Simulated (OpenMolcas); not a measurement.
**W²⁺ among point charges: CASSCF and CASPT2 levels and susceptibility**

Aim: the splitting of the states of W²⁺ in the field of 4 point charges, its lowest levels with spin-orbit coupling and its magnetic susceptibility.

Program: OpenMolcas 26.06. Level of theory: state-averaged CASSCF and CASPT2, spin-orbit coupling by RASSI with atomic mean-field integrals. These are calculated values, not measurements, unless marked.

## 1. The atom as given

* Species: W²⁺ (tungsten, Z = 74, 72 electrons)
* Basis: ANO-RCC-VDZP [7s6p4d2f1g], 68 functions
* Scalar Hamiltonian: DKH2, point nucleus
* Inactive shells: 1s 2s 2p 3s 3p 3d 4s 4p 4d 4f 5s 5p
* Active space: 4 electrons in 5 orbitals (5d)
* Some configurations of this space: 5d⁴
* Orbitals: optimised for each spin and parity, averaged over all roots

Outer shells as boxes (Hund's rule):

5d4
```
5d [↑ ][↑ ][↑ ][↑ ][  ]
```

The ion sits among 4 point charges of -1 e arranged as a tetrahedron (Td), 1.84 Å from the ion.

Each step is its own input file, run in one work folder so that later steps find the files of earlier ones. Labels, J, g values, rates, χT and fits are worked out afterwards by a script from the matrices that RASSI stores.

## 2. Basis and integrals

a.inp reads:

```
&GATEWAY
Coord
1

W 0.0 0.0 0.0
Basis=ANO-RCC-VDZP
Group=NoSym
NoMove
AngMom=0.0 0.0 0.0
AMFI
XField
4 Angstrom 0
1.062324 1.062324 1.062324 -1.000000
1.062324 -1.062324 -1.062324 -1.000000
-1.062324 1.062324 -1.062324 -1.000000
-1.062324 -1.062324 1.062324 -1.000000
&SEWARD
```

Launch:

```sh
> OMP_NUM_THREADS=1 MOLCAS_MEM=1689 MOLCAS_PROJECT=a pymolcas a.inp > a.log
```

Log:

```text
Basis set label: W.ANO-RCC...7S6P4D2F1G.

      Electronic valence basis set:
      ------------------
      Associated Effective Charge  74.000000 au
      Associated Actual Charge     74.000000 au
      Nuclear Model: Point charge

      Shell  nPrim  nBasis  Cartesian Spherical Contaminant
         s      24       7        X
         p      21       6        X
         d      15       4                 X
         f      11       2                 X
         g       4       1                 X
                  Relativistic Douglas-Kroll-Hess integrals:
                    - DKH order of Hamiltonian: 2
                    - DKH order of Properties : 0
                  Atomic mean-field integrals
```

## 3. CASSCF: quintets, 5 roots

a.inp reads:

```
&RASSCF
FileOrb=start.orb
Symmetry=1
Spin=5
nActEl=4 0 0
Inactive=34
Ras2=5
CIRoot=5 5 1
SDav=5
CIMx=300
Iter=120 100
PrWF=0.3
OrbListing=Nothing
MaxOrb=0
>>> COPY $Project.JobIph JOB001
```

Launch:

```sh
> OMP_NUM_THREADS=1 MOLCAS_MEM=1689 MOLCAS_PROJECT=a pymolcas a.inp > a.log
```

start.orb holds the contracted functions of the basis, ordered by shell, or the orbitals of the step before.

Log, cut to the lines that bear on the results:

```text
[...]
      Number of active orbitals                  5
[...]
      Spin quantum number                      2.0
[...]
      Active orbitals                            5
[...]
      Number of CSFs                             5
      Number of root(s) required                 5
[...]
      Convergence after 11 iterations
[...]
      Natural orbitals and occupation numbers for root  1
      sym 1:   1.000000   1.000000   1.000000  -0.000000   1.000000
      Natural orbitals and occupation numbers for root  2
      sym 1:   0.000000   1.000000   1.000000   1.000000   1.000000
      Natural orbitals and occupation numbers for root  3
      sym 1:   1.000000   0.000000   1.000000   1.000000   1.000000
::    RASSCF root number  1 Total energy: -16128.96388567
::    RASSCF root number  2 Total energy: -16128.96388567
::    RASSCF root number  3 Total energy: -16128.96388567
::    RASSCF root number  4 Total energy: -16128.94568821
::    RASSCF root number  5 Total energy: -16128.94568821
```

## 4. CASSCF: triplets, 45 roots

a.inp reads:

```
&RASSCF
FileOrb=start.orb
Symmetry=1
Spin=3
nActEl=4 0 0
Inactive=34
Ras2=5
CIRoot=45 45 1
SDav=45
CIMx=300
Iter=120 100
PrWF=0.3
OrbListing=Nothing
MaxOrb=0
>>> COPY $Project.JobIph JOB002
```

Log, cut to the lines that bear on the results:

```text
[...]
      Number of active orbitals                  5
[...]
      Spin quantum number                      1.0
[...]
      Active orbitals                            5
[...]
      Number of CSFs                            45
      Number of root(s) required                45
[...]
      Convergence after 11 iterations
[...]
      Natural orbitals and occupation numbers for root  1
      sym 1:   0.084814   0.873798   1.824361   0.165065   1.051962
      Natural orbitals and occupation numbers for root  2
      sym 1:   0.086745   0.850034   1.077875   0.186323   1.799024
      Natural orbitals and occupation numbers for root  3
      sym 1:   0.928438   0.086176   1.883111   0.110233   0.992041
::    RASSCF root number  1 Total energy: -16128.91376500
::    RASSCF root number  2 Total energy: -16128.91376500
::    RASSCF root number  3 Total energy: -16128.91376500
[...]
::    RASSCF root number 27 Total energy: -16128.86782402
::    RASSCF root number 28 Total energy: -16128.86782402
::    RASSCF root number 29 Total energy: -16128.86782402
::    RASSCF root number 30 Total energy: -16128.86478098
```

## 5. Reference wave functions, singlets, 50 roots

a.inp reads:

```
&RASSCF
FileOrb=start.orb
Symmetry=1
Spin=1
nActEl=4 0 0
Inactive=34
Ras2=5
CIRoot=50 50 1
SDav=50
CIMx=300
Iter=120 100
PrWF=0.3
OrbListing=Nothing
MaxOrb=0
>>> COPY $Project.JobIph JOB003
```

Log, cut to the lines that bear on the results:

```text
[...]
      Number of active orbitals                  5
[...]
      Spin quantum number                      0.0
[...]
      Active orbitals                            5
[...]
      Number of CSFs                            50
      Number of root(s) required                50
[...]
      Convergence after  9 iterations
[...]
      Natural orbitals and occupation numbers for root  1
      sym 1:   0.051221   1.923169   1.923169   0.051221   0.051221
      Natural orbitals and occupation numbers for root  2
      sym 1:   0.051674   1.578978   1.338570   0.391540   0.639239
      Natural orbitals and occupation numbers for root  3
      sym 1:   0.045921   1.146186   1.771053   0.195700   0.841141
::    RASSCF root number  1 Total energy: -16128.90372601
::    RASSCF root number  2 Total energy: -16128.88844545
::    RASSCF root number  3 Total energy: -16128.88844545
[...]
::    RASSCF root number 27 Total energy: -16128.83224497
::    RASSCF root number 28 Total energy: -16128.82796441
::    RASSCF root number 29 Total energy: -16128.82315905
::    RASSCF root number 30 Total energy: -16128.82151948
```

## 6. RASSI: spin-orbit coupling between the states

a.inp reads:

```
&RASSI
NrOfJobIphs=3 5 45 50
1 2 3 4 5
1 2 3 4 5 6 7 8 9 10 11 12 13 14 15 16 17 18 19 20 21 22 23 24 25 26 27
28 29 30 31 32 33 34 35 36 37 38 39 40 41 42 43 44 45
1 2 3 4 5 6 7 8 9 10 11 12 13 14 15 16 17 18 19 20 21 22 23 24 25 26 27
28 29 30 31 32 33 34 35 36 37 38 39 40 41 42 43 44 45 46 47 48 49 50
IphNames
JOB001
JOB002
JOB003
EJob
SpinOrbit
DIPRint=1.0
SOCoupling=1000.0
Subsets=2
Property=9
'ANGMOM' 1 'ANGMOM' 2 'ANGMOM' 3 'MLTPL  1' 1 'MLTPL  1' 2 'MLTPL  1' 3
'AMFI' 1 'AMFI' 2 'AMFI' 3
SOProperty=3
'ANGMOM' 1 'ANGMOM' 2 'ANGMOM' 3
```

Launch:

```sh
> OMP_NUM_THREADS=1 MOLCAS_MEM=1689 MOLCAS_PROJECT=a pymolcas a.inp > a.log
```

Log:

```text
SPIN-FREE ENERGIES:
  (Shifted by EMIN (a.u.) =     -16128.9638856683)

 SF State       Relative EMIN(au)   Rel lowest level(eV)    D:o, cm**(-1)      L_eff

     1             0.0000000000        0.0000000000              0.0000         1.8
     2             0.0000000000        0.0000000000              0.0000         1.8
     3             0.0000000000        0.0000000000              0.0000         1.8
     4             0.0181974536        0.4951779384           3993.8794         1.9
     5             0.0181974536        0.4951779384           3993.8794         1.9
     6             0.0501206714        1.3638529490          11000.2159         3.8
     7             0.0501206714        1.3638529490          11000.2159         3.8
     8             0.0501206714        1.3638529490          11000.2159         3.8
     9             0.0572713251        1.5584321492          12569.6030         4.3
    10             0.0572713251        1.5584321492          12569.6030         4.3
    11             0.0572713251        1.5584321492          12569.6030         4.3
    51             0.0601596622        1.6370278059          13203.5197         4.5
    13             0.0658185341        1.7910135543          14445.4985         4.1
    14             0.0658185341        1.7910135543          14445.4985         4.1
    12             0.0658185341        1.7910135543          14445.4985         4.1
    16             0.0666347126        1.8132229008          14624.6290         4.0
    15             0.0666347126        1.8132229008          14624.6290         4.0
    18             0.0684604923        1.8629048979          15025.3413         3.9
    19             0.0684604923        1.8629048979          15025.3413         3.9
    17             0.0684604923        1.8629048979          15025.3413         3.9
    52             0.0754402198        2.0528329594          16557.2144         5.1
    53             0.0754402198        2.0528329594          16557.2144         5.1
    54             0.0754402198        2.0528329594          16557.2144         5.1
    20             0.0791367467        2.1534205807          17368.5083         2.9
    21             0.0791367467        2.1534205807          17368.5083         2.9
    22             0.0791367467        2.1534205807          17368.5083         2.9
    24             0.0818321993        2.2267675829          17960.0918         3.8
    25             0.0818321993        2.2267675829          17960.0918         3.8
    23             0.0818321993        2.2267675829          17960.0918         3.8
    27             0.0825685856        2.2468056748          18121.7099         3.0
    28             0.0825685856        2.2468056748          18121.7099         3.0
    26             0.0825685856        2.2468056748          18121.7099         3.0
    30             0.0842211568        2.2917744276          18484.4073         4.3
    29             0.0842211568        2.2917744276          18484.4073         4.3
    55             0.0894669956        2.4345209729          19635.7359         5.5
    56             0.0894669956        2.4345209729          19635.7359         5.5
    57             0.0894669956        2.4345209729          19635.7359         5.5
    58             0.0922263502        2.5096068385          20241.3442         4.3
    59             0.0922263502        2.5096068385          20241.3442         4.3
    31             0.0946612439        2.5758636700          20775.7416         2.7
Eigenvalues of complex Hamiltonian:
   -----------------------------------
  (Shifted by EMIN (a.u.) =     -16128.9638856683)

 SO State       Relative EMIN(au)   Rel lowest level(eV)    D:o, cm**(-1)     J-value

     1            -0.0211670311        0.0000000000              0.0000         0.6
     2            -0.0147808961        0.1737755852           1401.5946         1.1
     3            -0.0147808961        0.1737755852           1401.5946         1.1
     4            -0.0147808961        0.1737755853           1401.5946         1.1
     5            -0.0089531513        0.3323566013           2680.6368         1.8
     6            -0.0089531513        0.3323566013           2680.6368         1.4
     7            -0.0089531513        0.3323566013           2680.6368         1.8
     8            -0.0062203307        0.4067204381           3280.4216         2.0
     9            -0.0062203307        0.4067204381           3280.4216         1.7
    10            -0.0026188801        0.5047209014           4070.8486         2.4
    11            -0.0026188801        0.5047209015           4070.8486         2.1
    12            -0.0026188801        0.5047209015           4070.8486         2.4
    13             0.0009749336        0.6025135535           4859.5995         2.8
    14             0.0009749336        0.6025135535           4859.5995         2.6
    15             0.0009749336        0.6025135535           4859.5995         2.5
    16             0.0142322206        0.9632627114           7769.2377         2.3
    17             0.0153506785        0.9936975021           8014.7109         2.7
    18             0.0153506785        0.9936975020           8014.7109         2.6
    19             0.0153506785        0.9936975020           8014.7109         2.7
    20             0.0160704984        1.0132847973           8172.6931         2.6
    21             0.0160704984        1.0132847972           8172.6931         3.1
    22             0.0164443850        1.0234587698           8254.7517         3.4
    23             0.0164443850        1.0234587698           8254.7517         2.6
    24             0.0164443850        1.0234587699           8254.7517         2.8
    25             0.0166754249        1.0297456860           8305.4591         3.0
    26             0.0272255360        1.3168288355          10620.9408         2.4
    27             0.0409360057        1.6899097218          13630.0411         2.9
    28             0.0409360057        1.6899097219          13630.0411         2.7
    29             0.0423996858        1.7297384857          13951.2818         3.3
    30             0.0423996858        1.7297384855          13951.2818         3.2
    31             0.0423996858        1.7297384852          13951.2818         2.1
    32             0.0452244195        1.8066034054          14571.2391         2.8
    33             0.0452244195        1.8066034058          14571.2391         2.7
    34             0.0452244195        1.8066034057          14571.2391         3.0
    35             0.0477677885        1.8758120018          15129.4441         2.5
    36             0.0485510085        1.8971245035          15301.3410         3.2
    37             0.0485510085        1.8971245033          15301.3410         3.2
    38             0.0485510085        1.8971245035          15301.3410         3.2
    39             0.0504797609        1.9496085307          15724.6533         3.4
    40             0.0504797609        1.9496085309          15724.6533         3.0
    41             0.0504797609        1.9496085308          15724.6533         3.4
Weights of the five most important spin-orbit-free states for each spin-orbit state.

 SO State  Total energy (au)           Spin-free states, spin, and weights
 -------------------------------------------------------------------------------------------------------
    1        -0.021167       3 2.0  0.2260    1 2.0  0.2260    2 2.0  0.2260    5 2.0  0.0731    4 2.0  0.0731
    2        -0.014781       3 2.0  0.4556    2 2.0  0.2196    1 2.0  0.1114    5 2.0  0.0851    4 2.0  0.0465
    3        -0.014781       1 2.0  0.4125    3 2.0  0.2291    2 2.0  0.1450    5 2.0  0.0795    4 2.0  0.0520
    4        -0.014781       2 2.0  0.4220    1 2.0  0.2627    3 2.0  0.1019    4 2.0  0.0988    5 2.0  0.0327
    5        -0.008953       3 2.0  0.3476    1 2.0  0.3099    2 2.0  0.2654    4 2.0  0.0254    8 1.0  0.0110
    6        -0.008953       2 2.0  0.3585    3 2.0  0.2955    1 2.0  0.2688    5 2.0  0.0298    6 1.0  0.0104
    7        -0.008953       1 2.0  0.3442    2 2.0  0.2989    3 2.0  0.2797    4 2.0  0.0213    5 2.0  0.0125
    8        -0.006220       2 2.0  0.3908    3 2.0  0.2173    1 2.0  0.2031    4 2.0  0.0715    5 2.0  0.0715
    9        -0.006220       1 2.0  0.3377    3 2.0  0.3235    2 2.0  0.1500    5 2.0  0.0715    4 2.0  0.0715
   10        -0.002619       3 2.0  0.4691    2 2.0  0.3723    1 2.0  0.0927    4 2.0  0.0128    5 2.0  0.0080
   11        -0.002619       1 2.0  0.4897    3 2.0  0.2483    2 2.0  0.1961    5 2.0  0.0151    4 2.0  0.0057
   12        -0.002619       2 2.0  0.3657    1 2.0  0.3517    3 2.0  0.2167    4 2.0  0.0127    5 2.0  0.0081
```

Time for these steps: 58 s (1 thread, shared host).

Spin-free states, with their symmetry labels:

| state | degeneracy | E (cm-1) | free-ion L (%) |
| --- | --- | --- | --- |
| 5T2 | 3 | 0 | D (100) |
| 5E | 2 | 3994 | D (100) |
| 3T1 | 3 | 11000 | H (57) |
| 3T2 | 3 | 12570 | H (70) |
| 1A1 | 1 | 13204 | G (48) |
| 3T1 | 3 | 14445 | H (62) |
| 3E | 2 | 14625 | G (48) |
| 3T2 | 3 | 15025 | G (72) |
| 1T1 | 3 | 16557 | I (66) |
| 3T1 | 3 | 17369 | P (57) |
| 3T1 | 3 | 17960 | G (52) |
| 3T2 | 3 | 18122 | F (80) |
| 3E | 2 | 18484 | H (56) |
| 1T2 | 3 | 19636 | I (94) |
| 1E | 2 | 20241 | G (62) |
| 3A2 | 1 | 20776 | F (100) |
| 1A1 | 1 | 20960 | I (49) |
| 3T2 | 3 | 21083 | D (88) |
| 3T1 | 3 | 21751 | G (38) |
| 3A1 | 1 | 22200 | G (100) |
| 1T2 | 3 | 23120 | I (67) |
| 1A2 | 1 | 23208 | I (80) |
| 1T1 | 3 | 24157 | G (68) |
| 1T2 | 3 | 25129 | D (33) |

With spin-orbit coupling:

| E (cm-1) | Degeneracy | Label | 2S+1 |
| --- | --- | --- | --- |
| 0.0 | 1 | A1 | 5 |
| 1402 | 3 | T1 | 5 |
| 2681 | 3 | T2 | 5 |
| 3280 | 2 | E | 5 |
| 4071 | 3 | T1 | 5 |
| 4860 | 3 | T2 | 5 |
| 7769 | 1 | A2 | 5 |
| 8015 | 3 | T2 | 5 |
| 8173 | 2 | E | 5 |
| 8255 | 3 | T1 | 5 |
| 8305 | 1 | A1 | 5 |
| 10621 | 1 | A1 | 3 |
| 13630 | 2 | E | 3 |
| 13951 | 3 | T1 | 3 |
| 14571 | 3 | T2 | 3 |
| 15129 | 1 | A2 | 3 |
| 15301 | 3 | T1 | 3 |
| 15725 | 3 | T2 | 3 |
| 16543 | 3 | T1 | 3 |
| 16993 | 1 | A1 | 3 |
| 17319 | 2 | E | 3 |
| 17572 | 3 | T2 | 3 |
| 17639 | 2 | E | 3 |
| 17961 | 3 | T2 | 3 |

The table of states holds 24 of 43 computed; the rest, higher up, is left out.

Powder χT (cm³ K/mol): 0.00 at 2 K, 0.00 at 5 K, 0.01 at 10 K, 0.02 at 20 K, 0.05 at 50 K, 0.09 at 100 K, 0.14 at 150 K, 0.19 at 200 K, 0.23 at 250 K, 0.28 at 300 K.

Orbitals of the lowest block (energies include the constant potential of the surroundings):

| shell | space | energy (hartree) | mean occupation | ⟨r²⟩ (bohr²) |
| --- | --- | --- | --- | --- |
| 1s | inactive | -2563.1307 | 2.000 | 0.000431 |
| 2s | inactive | -447.4749 | 2.000 | 0.00704 |
| 2p | inactive | -392.8143 | 6.000 | 0.00582 |
| 3s | inactive | -104.9808 | 2.000 | 0.0460 |
| 3p | inactive | -88.3919 | 6.000 | 0.0466 |
| 3d | inactive | -68.5179 | 10.000 | 0.0390 |
| 4s | inactive | -22.4671 | 2.000 | 0.229 |
| 4p | inactive | -16.8965 | 6.000 | 0.259 |
| 4d | inactive | -9.5468 | 10.000 | 0.303 |
| 4f | inactive | -1.3652 | 14.000 | 0.445 |
| 5s | inactive | -2.9602 | 2.000 | 1.32 |
| 5p | inactive | -1.4621 | 6.000 | 1.77 |
| 5d | RAS2 |  | 4.000 | 5.04 |

(Continued in part 2 of 2.)

Time and hardware: of two timed runs behind this, the shorter took 58 s of wall time and the longer 83 s, on one thread (processor not recorded).
